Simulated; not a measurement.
# TiSeS: compression at zero temperature, part 2 of 3

Aim: relax TiSeS at pressures from -3 to 8 GPa within the symmetry of the start, and follow volume, cell shape and gap.

DFT PBEsol, scalar-relativistic, plane waves, PAW. The steps go on from the part before.

### Step 3. Target pressure 3 GPa

input.yaml reads:

```yaml
crystal:
  lattice:
    - [3.375177917, 0.0, 0.0]
    - [-1.6875889585, 2.9229898184, 0.0]
    - [0.0, 0.0, 5.8216022773]
  atoms:
    - { symbol: Ti, position: [0.3333333333, 0.6666666667, 0.9849207111] }
    - { symbol: Se, position: [0.6666666667, 0.3333333333, 0.2606429296] }
    - { symbol: S, position: [0.0, 0.0, 0.7544373493] }
basis:
  ecutwfc: 420
kpoints:
  mp_grid: { grid: [15, 15, 8] }
hamiltonian:
  xc: pbesol
scf:
  occupations: { method: gaussian, width: 0.1 }
output:
  forces: true
  stress: true
  eigenvalues: true
relax:
  adjacent_minimum: "off"
  f_tol: 0.008
  max_steps: 50
  cell: { stress_tol: 0.08, p_target: 3.0 }
```

The log of the run:

```text
Warning: RAYON_NUM_THREADS=1 ignored (pool sized by the plan → 1); use --threads N
Engine: dft, x86_64-unknown-linux-gnu
Pseudopotentials: kind: paw
Pseudopotential: Ti, paw, valence charge 12, recommended cutoff 420 eV (normal), Ti.paw
Pseudopotential: Se, paw, valence charge 16, recommended cutoff 420 eV (normal), Se.paw
Pseudopotential: S, paw, valence charge 6, recommended cutoff 420 eV (normal), S.paw
Functional definition: PBEsol
  exchange = pbesol_x
  correlation = pbesol_c
Crystal: 3 atoms, lattice volume = 57.434 Å³
Basis set: ecut = 420 eV, 1135 PW (Γ), exchange–correlation on 48×48×80 points (8 copies of the dense FFT grid, shifted against one another)
Bands: 21, of which v1, the nominal top of the filled ones, is band 17 counted from 1 (16 counted from 0)
Symmetry: 6 space group operations
Space group: P3m1 (ITA 156), of the structure as read, at distance tolerance 3.9e-5 Å
k-points: 192 of 1800 (time reversal used)
Non-local potential: Ti, projectors of the file, l = 0: 3, l = 1: 2, l = 2: 3, l = 3: 1
Non-local potential: Se, projectors of the file, l = 0: 2, l = 1: 2, l = 2: 3, l = 3: 1
Non-local potential: S, projectors of the file, l = 0: 2, l = 1: 2, l = 2: 2
PAW form: soft (Blöchl's): semilocal exchange-correlation on the pseudo side does not see the compensation charge
PAW frozen core: Ti, regenerated for the run's functional, and the local potential with it (the file was generated under x = pbe(κ = 0.804, μ = 0.2195149727645171), c = pbe(β = 0.06672455060314922))
PAW frozen core: Se, regenerated for the run's functional, and the local potential with it (the file was generated under x = pbe(κ = 0.804, μ = 0.2195149727645171), c = pbe(β = 0.06672455060314922))
PAW frozen core: S, regenerated for the run's functional, and the local potential with it (the file was generated under x = pbe(κ = 0.804, μ = 0.2195149727645171), c = pbe(β = 0.06672455060314922))
PAW one-centre angular grid: Ti, 590 points (default); XC on 64 Gauss nodes
PAW one-centre angular grid: Se, 590 points (default); XC on 64 Gauss nodes
PAW one-centre angular grid: S, 110 points (default); XC on 64 Gauss nodes
Initial density: superposition of atomic densities (neutral atoms: chi_scale 0, normalization atom), corrected by the library's trained network
Initial wavefunctions: pseudopotential atomic-orbital guess
Functional: x = pbesol(κ = 0.804, μ = 0.12345679012345678), c = pbesol(β = 0.046)
SCF iter   1: F=—  HF=-8786.757320 eV  |F-HF|=—  |Δ(HF+E_count)|=         —  Δρ=5.61e-3  dr2=3.54e-2  ethr=1.77e-3  ⟨swp⟩=5.0  Hψ=17649  notcnv=0
preconditioner: auto → LDOS  [metal: Δε(μ)=0.025 eV  Ē_g=7.265 eV  σ=0.100 eV  W_gap=0.14  n_scr=22 (ndim 8)  ℏωp=19.6 eV  f_vac=0.016  D(μ)=0.71/eV (n_scr^D=2)  β→1.0]
SCF iter   2: F=—  HF=-8786.756679 eV  |F-HF|=—  |Δ(HF+E_count)|=   6.41e-4  Δρ=5.53e-3  dr2=4.00e-2  ethr=1.04e-4  ⟨swp⟩=2.3  Hψ=8473  notcnv=0  defer=2
SCF iter   3: F=—  HF=-8786.749998 eV  |F-HF|=—  |Δ(HF+E_count)|=   6.68e-3  Δρ=1.81e-3  dr2=4.67e-3  ethr=1.04e-4  ⟨swp⟩=2.0  Hψ=5824  notcnv=0  defer=2
SCF iter   4: F=—  HF=-8786.749392 eV  |F-HF|=—  |Δ(HF+E_count)|=   6.06e-4  Δρ=1.85e-4  dr2=4.99e-5  ethr=1.37e-5  ⟨swp⟩=2.0  Hψ=4809  notcnv=0  defer=2
SCF iter   5: F=—  HF=-8786.749392 eV  |F-HF|=—  |Δ(HF+E_count)|=   4.33e-7  Δρ=5.03e-5  dr2=1.78e-6  ethr=1.47e-7  ⟨swp⟩=2.0  Hψ=5306  notcnv=0  defer=2
SCF iter   6: F=-8786.749392 eV  HF=-8786.749392 eV  |F-HF|=1.95e-8  |Δ(HF+E_count)|=   5.51e-7  Δρ=1.04e-5  dr2=3.42e-8  ethr=2.94e-10  ⟨swp⟩=3.1  Hψ=17966  notcnv=0
SCF 1 converged in 6 iterations: F = -8786.749392 eV  dr2 = 3.42e-8
relax step   1: F+E_penalty+E_count = -8786.74939178 eV  Δ(F+E_penalty+E_count) = +0.000e0 eV  max|allowed force component| = 3.297e-1 eV/Å  Δτ_max = 0.0000 Å  P = +2.882 GPa  Ω = 57.434 Å³  (6 SCF iters, dr2 threshold 1.00e-7 eV, accepted)
Crystal: 3 atoms, lattice volume = 52.877 Å³
Basis set: ecut = 420 eV, 1051 PW (Γ), exchange–correlation on 48×48×80 points (8 copies of the dense FFT grid, shifted against one another)
Initial density: handed on by an earlier stage of this run
Initial wavefunctions: those handed on with the density
iter 1 solved again at ethr=1.86e-3 eV; its pass at ethr=3.10e-3 eV (dr2=6.33e-1 eV) is discarded
SCF iter   1: F=—  HF=-8786.759809 eV  |F-HF|=—  |Δ(HF+E_count)|=         —  Δρ=2.04e-2  dr2=6.33e-1  ethr=1.86e-3  ⟨swp⟩=1.0  Hψ=23941  notcnv=0
preconditioner: auto → Kerker (q_TF=auto, 2.535 Å⁻¹)  [metal: Δε(μ)=0.023 eV  Ē_g=7.265 eV  σ=0.100 eV  W_gap=0.13  n_scr=22 (ndim 8)  ℏωp=20.4 eV  f_vac=0.000  D(μ)=1.08/eV (n_scr^D=2)]
SCF iter   2: F=—  HF=-8786.701711 eV  |F-HF|=—  |Δ(HF+E_count)|=   5.81e-2  Δρ=1.05e-2  dr2=2.09e-1  ethr=1.86e-3  ⟨swp⟩=2.0  Hψ=4769  notcnv=0
SCF iter   3: F=—  HF=-8786.672788 eV  |F-HF|=—  |Δ(HF+E_count)|=   2.89e-2  Δρ=1.97e-3  dr2=6.83e-3  ethr=6.14e-4  ⟨swp⟩=2.1  Hψ=5846  notcnv=0
SCF iter   4: F=—  HF=-8786.671410 eV  |F-HF|=—  |Δ(HF+E_count)|=   1.38e-3  Δρ=1.25e-3  dr2=1.35e-3  ethr=2.01e-5  ⟨swp⟩=2.0  Hψ=7066  notcnv=0
SCF iter   5: F=—  HF=-8786.670980 eV  |F-HF|=—  |Δ(HF+E_count)|=   4.29e-4  Δρ=4.21e-4  dr2=1.51e-4  ethr=3.96e-6  ⟨swp⟩=2.0  Hψ=7063  notcnv=0
SCF iter   6: F=—  HF=-8786.670984 eV  |F-HF|=—  |Δ(HF+E_count)|=   3.34e-6  Δρ=1.42e-4  dr2=1.44e-5  ethr=4.44e-7  ⟨swp⟩=2.9  Hψ=6999  notcnv=0
SCF iter   7: F=—  HF=-8786.670986 eV  |F-HF|=—  |Δ(HF+E_count)|=   2.43e-6  Δρ=2.87e-5  dr2=6.84e-7  ethr=4.23e-8  ⟨swp⟩=2.0  Hψ=5381  notcnv=0
SCF iter   8: F=-8786.670987 eV  HF=-8786.670987 eV  |F-HF|=2.32e-8  |Δ(HF+E_count)|=   3.40e-7  Δρ=1.03e-5  dr2=7.20e-8  ethr=8.82e-10  ⟨swp⟩=5.1  Hψ=17906  notcnv=0
SCF 2 converged in 8 iterations: F = -8786.670987 eV  dr2 = 7.20e-8
relax step   2: F+E_penalty+E_count = -8786.67098661 eV  Δ(F+E_penalty+E_count) = +7.841e-2 eV  max|allowed force component| = 4.867e-1 eV/Å  Δτ_max = 0.1397 Å  P = +3.834 GPa  Ω = 52.877 Å³  energy of the carried Pulay correction = +4.210e-4 eV  (8 SCF iters, dr2 threshold 3.00e-7 eV, accepted)
Crystal: 3 atoms, lattice volume = 55.247 Å³
Basis set: ecut = 420 eV, 1099 PW (Γ), exchange–correlation on 48×48×80 points (8 copies of the dense FFT grid, shifted against one another)
iter 1 solved again at ethr=6.14e-4 eV; its pass at ethr=3.10e-3 eV (dr2=2.09e-1 eV) is discarded
SCF iter   1: F=—  HF=-8786.766534 eV  |F-HF|=—  |Δ(HF+E_count)|=         —  Δρ=1.13e-2  dr2=2.09e-1  ethr=6.14e-4  ⟨swp⟩=1.0  Hψ=25533  notcnv=0
preconditioner: auto → Kerker (q_TF=auto, 2.516 Å⁻¹)  [metal: Δε(μ)=0.042 eV  Ē_g=7.399 eV  σ=0.100 eV  W_gap=0.23  n_scr=22 (ndim 8)  ℏωp=20.0 eV  f_vac=0.008  D(μ)=0.75/eV (n_scr^D=2)]
SCF iter   2: F=—  HF=-8786.747286 eV  |F-HF|=—  |Δ(HF+E_count)|=   1.92e-2  Δρ=5.78e-3  dr2=6.90e-2  ethr=6.13e-4  ⟨swp⟩=2.0  Hψ=4773  notcnv=0
SCF iter   3: F=—  HF=-8786.737584 eV  |F-HF|=—  |Δ(HF+E_count)|=   9.70e-3  Δρ=1.09e-3  dr2=2.10e-3  ethr=2.03e-4  ⟨swp⟩=2.0  Hψ=5509  notcnv=0
SCF iter   4: F=—  HF=-8786.737343 eV  |F-HF|=—  |Δ(HF+E_count)|=   2.41e-4  Δρ=5.97e-4  dr2=4.00e-4  ethr=6.18e-6  ⟨swp⟩=2.0  Hψ=7082  notcnv=0
SCF iter   5: F=—  HF=-8786.737177 eV  |F-HF|=—  |Δ(HF+E_count)|=   1.66e-4  Δρ=2.30e-4  dr2=5.68e-5  ethr=1.18e-6  ⟨swp⟩=2.0  Hψ=7085  notcnv=0
SCF iter   6: F=—  HF=-8786.737183 eV  |F-HF|=—  |Δ(HF+E_count)|=   5.44e-6  Δρ=6.98e-5  dr2=3.43e-6  ethr=1.67e-7  ⟨swp⟩=2.0  Hψ=5181  notcnv=0
SCF iter   7: F=-8786.737184 eV  HF=-8786.737184 eV  |F-HF|=1.20e-7  |Δ(HF+E_count)|=   1.46e-6  Δρ=1.66e-5  dr2=2.58e-7  ethr=8.82e-10  ⟨swp⟩=3.1  Hψ=16447  notcnv=0
the search or the solves at the SCF's close seem to have found levels that the self-consistency loop had missed (the run counts 3). By its estimate they hold under 1e-12 electrons; where the run keeps them, the occupations were computed again with them
SCF 3 converged in 7 iterations: F = -8786.737184 eV  dr2 = 2.58e-7
relax step   3: F+E_penalty+E_count = -8786.73718413 eV  Δ(F+E_penalty+E_count) = -6.620e-2 eV  max|allowed force component| = 7.303e-2 eV/Å  Δτ_max = 0.0691 Å  P = +2.685 GPa  Ω = 55.247 Å³  energy of the carried Pulay correction = +1.978e-4 eV  (7 SCF iters, dr2 threshold 3.00e-7 eV, accepted)
Crystal: 3 atoms, lattice volume = 54.925 Å³
iter 1 solved again at ethr=3.10e-6 eV; its pass at ethr=3.10e-3 eV (dr2=1.05e-3 eV) is discarded
SCF iter   1: F=—  HF=-8786.732573 eV  |F-HF|=—  |Δ(HF+E_count)|=         —  Δρ=9.97e-4  dr2=1.07e-3  ethr=3.10e-6  ⟨swp⟩=2.3  Hψ=23216  notcnv=0
preconditioner: auto → Kerker (q_TF=auto, 2.519 Å⁻¹)  [metal: Δε(μ)=0.012 eV  Ē_g=7.305 eV  σ=0.100 eV  W_gap=0.07  n_scr=22 (ndim 8)  ℏωp=20.0 eV  f_vac=0.005  D(μ)=0.86/eV (n_scr^D=2)]
SCF iter   2: F=—  HF=-8786.732444 eV  |F-HF|=—  |Δ(HF+E_count)|=   1.29e-4  Δρ=5.34e-4  dr2=3.64e-4  ethr=3.10e-6  ⟨swp⟩=1.0  Hψ=4032  notcnv=0
SCF iter   3: F=—  HF=-8786.732373 eV  |F-HF|=—  |Δ(HF+E_count)|=   7.09e-5  Δρ=9.89e-5  dr2=1.70e-5  ethr=1.07e-6  ⟨swp⟩=2.0  Hψ=4956  notcnv=0
SCF iter   4: F=—  HF=-8786.732359 eV  |F-HF|=—  |Δ(HF+E_count)|=   1.36e-5  Δρ=3.73e-5  dr2=1.13e-6  ethr=5.00e-8  ⟨swp⟩=2.1  Hψ=5472  notcnv=0
SCF iter   5: F=—  HF=-8786.732359 eV  |F-HF|=—  |Δ(HF+E_count)|=   7.62e-8  Δρ=1.65e-5  dr2=2.70e-7  ethr=3.32e-9  ⟨swp⟩=2.0  Hψ=7149  notcnv=0
SCF iter   6: F=-8786.732359 eV  HF=-8786.732359 eV  |F-HF|=1.16e-8  |Δ(HF+E_count)|=   1.27e-7  Δρ=8.06e-6  dr2=5.66e-8  ethr=7.93e-10  ⟨swp⟩=4.1  Hψ=14853  notcnv=0
SCF 4 converged in 6 iterations: F = -8786.732359 eV  dr2 = 5.66e-8
relax step   4: F+E_penalty+E_count = -8786.73235915 eV  Δ(F+E_penalty+E_count) = +4.825e-3 eV  max|allowed force component| = 7.358e-2 eV/Å  Δτ_max = 0.0063 Å  P = +3.042 GPa  Ω = 54.925 Å³  energy of the carried Pulay correction = +2.276e-4 eV  (6 SCF iters, dr2 threshold 3.00e-7 eV, accepted)
Crystal: 3 atoms, lattice volume = 54.717 Å³
iter 1 solved again at ethr=3.41e-6 eV; its pass at ethr=3.10e-3 eV (dr2=1.16e-3 eV) is discarded
SCF iter   1: F=—  HF=-8786.729043 eV  |F-HF|=—  |Δ(HF+E_count)|=         —  Δρ=8.70e-4  dr2=1.13e-3  ethr=3.41e-6  ⟨swp⟩=2.8  Hψ=23139  notcnv=0
preconditioner: auto → Kerker (q_TF=auto, 2.520 Å⁻¹)  [metal: Δε(μ)=0.013 eV  Ē_g=7.311 eV  σ=0.100 eV  W_gap=0.07  n_scr=22 (ndim 8)  ℏωp=20.1 eV  f_vac=0.004  D(μ)=0.87/eV (n_scr^D=2)]
SCF iter   2: F=—  HF=-8786.728928 eV  |F-HF|=—  |Δ(HF+E_count)|=   1.14e-4  Δρ=4.41e-4  dr2=3.63e-4  ethr=3.32e-6  ⟨swp⟩=1.0  Hψ=4032  notcnv=0
SCF iter   3: F=—  HF=-8786.728870 eV  |F-HF|=—  |Δ(HF+E_count)|=   5.87e-5  Δρ=8.49e-5  dr2=1.53e-5  ethr=1.07e-6  ⟨swp⟩=2.0  Hψ=4886  notcnv=0
SCF iter   4: F=—  HF=-8786.728855 eV  |F-HF|=—  |Δ(HF+E_count)|=   1.49e-5  Δρ=4.35e-5  dr2=1.73e-6  ethr=4.49e-8  ⟨swp⟩=2.0  Hψ=7077  notcnv=0
iter 5 did not close the SCF: its close was put off for the readings that it lacked (scf_convergence_deferred on its scf_iter line)
SCF iter   5: F=-8786.728854 eV  HF=-8786.728854 eV  |F-HF|=2.89e-9  |Δ(HF+E_count)|=   9.69e-7  Δρ=1.88e-5  dr2=2.70e-7  ethr=5.08e-9  ⟨swp⟩=2.0  Hψ=7086  notcnv=0
SCF iter   6: F=-8786.728854 eV  HF=-8786.728854 eV  |F-HF|=1.17e-8  |Δ(HF+E_count)|=   6.65e-8  Δρ=6.58e-6  dr2=3.71e-8  ethr=7.95e-10  ⟨swp⟩=3.0  Hψ=15500  notcnv=0
SCF 5 converged in 6 iterations: F = -8786.728854 eV  dr2 = 3.71e-8
relax step   5: F+E_penalty+E_count = -8786.72885385 eV  Δ(F+E_penalty+E_count) = +3.505e-3 eV  max|allowed force component| = 3.142e-2 eV/Å  Δτ_max = 0.0074 Å  P = +3.055 GPa  Ω = 54.717 Å³  energy of the carried Pulay correction = +2.469e-4 eV  (6 SCF iters, dr2 threshold 3.00e-7 eV, accepted)
Crystal: 3 atoms, lattice volume = 54.716 Å³
iter 1 solved again at ethr=3.50e-8 eV; its pass at ethr=3.10e-3 eV (dr2=1.19e-5 eV) is discarded
SCF iter   1: F=—  HF=-8786.728904 eV  |F-HF|=—  |Δ(HF+E_count)|=         —  Δρ=1.56e-4  dr2=1.15e-5  ethr=3.50e-8  ⟨swp⟩=2.1  Hψ=21091  notcnv=0
preconditioner: auto → Kerker (q_TF=auto, 2.520 Å⁻¹)  [metal: Δε(μ)=0.013 eV  Ē_g=7.316 eV  σ=0.100 eV  W_gap=0.07  n_scr=22 (ndim 8)  ℏωp=20.1 eV  f_vac=0.004  D(μ)=0.86/eV (n_scr^D=2)]
SCF iter   2: F=—  HF=-8786.728891 eV  |F-HF|=—  |Δ(HF+E_count)|=   1.25e-5  Δρ=8.58e-5  dr2=4.01e-6  ethr=3.37e-8  ⟨swp⟩=1.0  Hψ=4032  notcnv=0
SCF iter   3: F=—  HF=-8786.728891 eV  |F-HF|=—  |Δ(HF+E_count)|=   7.74e-7  Δρ=1.12e-5  dr2=1.56e-7  ethr=1.18e-8  ⟨swp⟩=2.0  Hψ=5433  notcnv=0
iter 4 did not close the SCF: its close was put off for the readings that it lacked (scf_convergence_deferred on its scf_iter line)
SCF iter   4: F=-8786.728891 eV  HF=-8786.728891 eV  |F-HF|=2.73e-8  |Δ(HF+E_count)|=   4.03e-8  Δρ=6.78e-6  dr2=3.99e-8  ethr=4.60e-10  ⟨swp⟩=2.0  Hψ=7080  notcnv=0
iter 5 did not close the SCF: its close was put off for the readings that it lacked (scf_convergence_deferred on its scf_iter line)
SCF iter   5: F=-8786.728891 eV  HF=-8786.728891 eV  |F-HF|=3.43e-9  |Δ(HF+E_count)|=   7.80e-9  Δρ=2.01e-6  dr2=5.58e-9  ethr=1.17e-10  ⟨swp⟩=2.6  Hψ=7044  notcnv=0
SCF iter   6: F=-8786.728891 eV  HF=-8786.728891 eV  |F-HF|=4.86e-10  |Δ(HF+E_count)|=  9.09e-10  Δρ=7.84e-7  dr2=9.07e-10  ethr=1.64e-11  ⟨swp⟩=2.0  Hψ=12000  notcnv=0
SCF 6 converged in 6 iterations: F = -8786.728891 eV  dr2 = 9.07e-10
relax step   6: F+E_penalty+E_count = -8786.72889056 eV  Δ(F+E_penalty+E_count) = -3.671e-5 eV  max|allowed force component| = 6.281e-4 eV/Å  Δτ_max = 0.0016 Å  P = +2.996 GPa  Ω = 54.716 Å³  energy of the carried Pulay correction = +2.469e-4 eV  (6 SCF iters, dr2 threshold 6.17e-8 eV, accepted)
Initial wavefunctions: pseudopotential atomic-orbital guess (no wavefunctions were taken with the density)
iter 1 solved again at ethr=9.31e-8 eV; its pass at ethr=3.10e-3 eV (dr2=3.16e-5 eV) is discarded
SCF iter   1: F=—  HF=-8786.728661 eV  |F-HF|=—  |Δ(HF+E_count)|=         —  Δρ=3.72e-5  dr2=9.79e-8  ethr=9.31e-8  ⟨swp⟩=3.0  Hψ=27064  notcnv=0
preconditioner: auto → Kerker (q_TF=auto, 2.520 Å⁻¹)  [metal: Δε(μ)=0.013 eV  Ē_g=7.315 eV  σ=0.100 eV  W_gap=0.07  n_scr=22 (ndim 8)  ℏωp=20.1 eV  f_vac=0.005  D(μ)=0.86/eV (n_scr^D=2)]
SCF iter   2: F=—  HF=-8786.728650 eV  |F-HF|=—  |Δ(HF+E_count)|=   1.16e-5  Δρ=2.03e-5  dr2=3.84e-8  ethr=2.88e-10  ⟨swp⟩=2.0  Hψ=7102  notcnv=0
SCF iter   3: F=—  HF=-8786.728650 eV  |F-HF|=—  |Δ(HF+E_count)|=   4.90e-8  Δρ=6.40e-6  dr2=4.54e-9  ethr=1.13e-10  ⟨swp⟩=2.0  Hψ=5375  notcnv=0
SCF iter   4: F=—  HF=-8786.728650 eV  |F-HF|=—  |Δ(HF+E_count)|=   3.76e-9  Δρ=6.34e-7  dr2=1.60e-10  ethr=1.34e-11  ⟨swp⟩=2.1  Hψ=6343  notcnv=0
iter 5 did not close the SCF: its close was put off for the readings that it lacked (scf_convergence_deferred on its scf_iter line)
SCF iter   5: F=-8786.728650 eV  HF=-8786.728650 eV  |F-HF|=1.27e-11  |Δ(HF+E_count)|=  5.28e-11  Δρ=1.08e-7  dr2=1.53e-11  ethr=1.00e-12  ⟨swp⟩=2.0  Hψ=7099  notcnv=0
SCF iter   6: F=-8786.728650 eV  HF=-8786.728650 eV  |F-HF|=1.82e-12  |Δ(HF+E_count)|=  5.46e-12  Δρ=4.17e-8  dr2=4.21e-12  ethr=1.00e-12  ⟨swp⟩=2.0  Hψ=11997  notcnv=0
SCF 7 converged in 6 iterations: F = -8786.728650 eV  dr2 = 4.21e-12
relax step   7: F+E_penalty+E_count = -8786.72864984 eV  Δ(F+E_penalty+E_count) = +2.407e-4 eV  max|allowed force component| = 5.996e-4 eV/Å  Δτ_max = 0.0000 Å  P = +2.997 GPa  Ω = 54.716 Å³  stress off target by 3.87e-3 GPa  SCF on the basis re-selected at this cell (its energy is not comparable with the rows above)  (6 SCF iters)
basis re-selected at this cell: Δ(F+E_penalty+E_count) = +2.407e-4 eV, ΔP = +0.001 GPa vs the last step (what re-selecting the basis moved, of the pressure what is left beyond the Pulay correction that the steps carried, after the strain that the cell walked since its last selection, with what the two solves' SCF thresholds leave and, on support functions, any second-order correction that the steps lacked; it is no measure of the basis error at this ecutwfc). This SCF's stress stands 3.87e-3 GPa from its target on what of the cell is left free (relax.cell.stress_tol is 8.00e-2 GPa) and its largest allowed force component is 6.00e-4 eV/Å (relax.f_tol is 8.00e-3 eV/Å): within both
SCF converged after 6 iterations
Free energy (F): -8786.728650 eV
Harris-Foulkes:  -8786.728650 eV  (|F-HF|=1.82e-12)
Internal energy: -8786.724348 eV  (E = F + TS)
E sigma→0 (E₀):  -8786.726499 eV
Entropy (-TS):   -0.004302 eV (-1.434 meV/atom)
Fermi energy:    10.416791 eV
--- Per-component energies (eV) ---
  E_band       = -522.078327
  E_kinetic    = 500.489494
  E_local      = -3642.488172  (includes V_loc(G=0)·N_el)
  E_nonlocal   = -556.146474
  E_hartree    = 1721.137375
  E_xc         = -298.400523
  E_vxc        = -309.947685  (∫ρ·V_xc dr)
  E_paw        = -3473.671306  (= ΣΔE_a)
  E_vpaw       = 43.740272  (= ΣTr[D̂ρ^β])
  E_aug_tail   = -0.000459  (compensation charges beyond the density's cutoff)
  E_ewald      = -3038.854067
  E_core_change = 1.209784  (= ΣΔE_core)
  E_smearing   = -0.004302  (= −TS)
  E_closure    = 0.000000  (closes the sum)
  Σ components = -8786.728650   (vs F -8786.728650, Δ=0.00e0)
--- Forces (eV/Å), atoms counted from 1 ---
  atom   1  Ti     0.00000000    -0.00000000     0.00032001
  atom   2  Se     0.00000000     0.00000000    -0.00059853
  atom   3  S      0.00000000    -0.00000000     0.00028173
  max |Σ_I F_I| component: 3.21e-6 eV/Å
--- Stress (GPa, compression-positive) ---
        2.996131       0.000000       0.000000
        0.000000       2.996131      -0.000000
        0.000000       0.000000       2.999537
  P = ⅓ Tr σ = 2.9973 GPa (29.973 kbar)
--- Band table (eV; the first three rows and the last of 192) ---
  k-point 0: bands = ["-46.6935", "-36.9664", "-36.9664", "-36.9492", "-36.9492", "-36.9402", "-23.0609", "-23.0141", "-23.0141", "-4.0530", "-2.0742", "4.3353", "7.7683", "7.7683", "10.5682", "10.9895", "10.9895", "11.0833", "11.0833", "11.3216", "13.9086"]
  k-point 1: bands = ["-46.6935", "-36.9664", "-36.9664", "-36.9492", "-36.9492", "-36.9402", "-23.0609", "-23.0141", "-23.0141", "-3.9991", "-2.1824", "4.5333", "7.7792", "7.7792", "10.0516", "10.9747", "10.9747", "11.0365", "11.0365", "11.5702", "13.9936"]
  k-point 2: bands = ["-46.6935", "-36.9664", "-36.9664", "-36.9492", "-36.9492", "-36.9402", "-23.0610", "-23.0141", "-23.0141", "-3.8414", "-2.4632", "5.0793", "7.8061", "7.8061", "9.1123", "10.8835", "10.8835", "10.9869", "10.9869", "11.8110", "14.1950"]
  k-point 191: bands = ["-46.6763", "-36.9645", "-36.9644", "-36.9500", "-36.9495", "-36.9383", "-23.1262", "-23.1216", "-23.0216", "-1.8188", "-1.7448", "5.5195", "5.6052", "6.4280", "6.7548", "8.1829", "8.2207", "11.7948", "11.7990", "11.8022", "14.1822"]
--- Relaxed structure (6 steps of the walk, 6 accepted, 1 SCFs on fresh bases) ---
  F+E_penalty+E_count = -8786.72864984 eV   max|allowed force component| = 5.996e-4 eV/Å   (the final SCF, on the basis selected at the relaxed cell)
  cell:  # Å, volume = 54.7165 Å³
    - [3.3619150985130752, -9.816457630984482e-19, 1.0918813711229975e-17]
    - [-1.6809575492565376, 2.911503880678787, -5.459406855614982e-18]
    - [1.8833078530972677e-17, 1.0170966565722371e-32, 5.590028425148848]
  atoms:
    - { symbol: Ti, position: [0.33333333333333326, 0.6666666666666665, 0.9855694027166239] }
    - { symbol: Se, position: [0.6666666666666665, 0.33333333333333326, 0.2746609316990968] }
    - { symbol: S, position: [1.8723931963376406e-18, -3.029065610500526e-34, 0.7397706555842791] }
```

Run time: 1.9 min. Hardware: 1 thread of an x86-64 CPU, shared host; peak memory 0.61 GiB.

The steps of the relaxation:

```csv
step,energy from step 1 (eV/cell),largest force component (eV/Å),pressure (GPa),volume (Å³)
1,0.0000,0.3297,2.88,57.43
2,0.0784,0.4867,3.83,52.88
3,0.0122,0.0730,2.69,55.25
4,0.0170,0.0736,3.04,54.92
5,0.0205,0.0314,3.06,54.72
6,0.0205,0.0006,3.00,54.72
7,0.0207,0.0006,3.00,54.72
```

Step 1 is the start. Step 7 repeats the geometry before it on a plane-wave basis chosen anew for that cell, so its energy need not be comparable with the rows above.

«Before» is this run's own start.

|  | before | after | change |
| --- | --- | --- | --- |
| a (Å) | 3.375 | 3.362 | -0.4 % |
| b (Å) | 3.375 | 3.362 | -0.4 % |
| c (Å) | 5.822 | 5.590 | -4.0 % |
| volume (Å³/atom) | 19.14 | 18.24 | -4.7 % |
| shortest distance (Å) | 2.366 | 2.378 | +0.5 % |
| space group (0.01 Å) | P3m1 | P3m1 | same |

The run keeps the 6 symmetry operations of the start, so it could not have lowered the symmetry.

(Continued in part 3 of 3.)
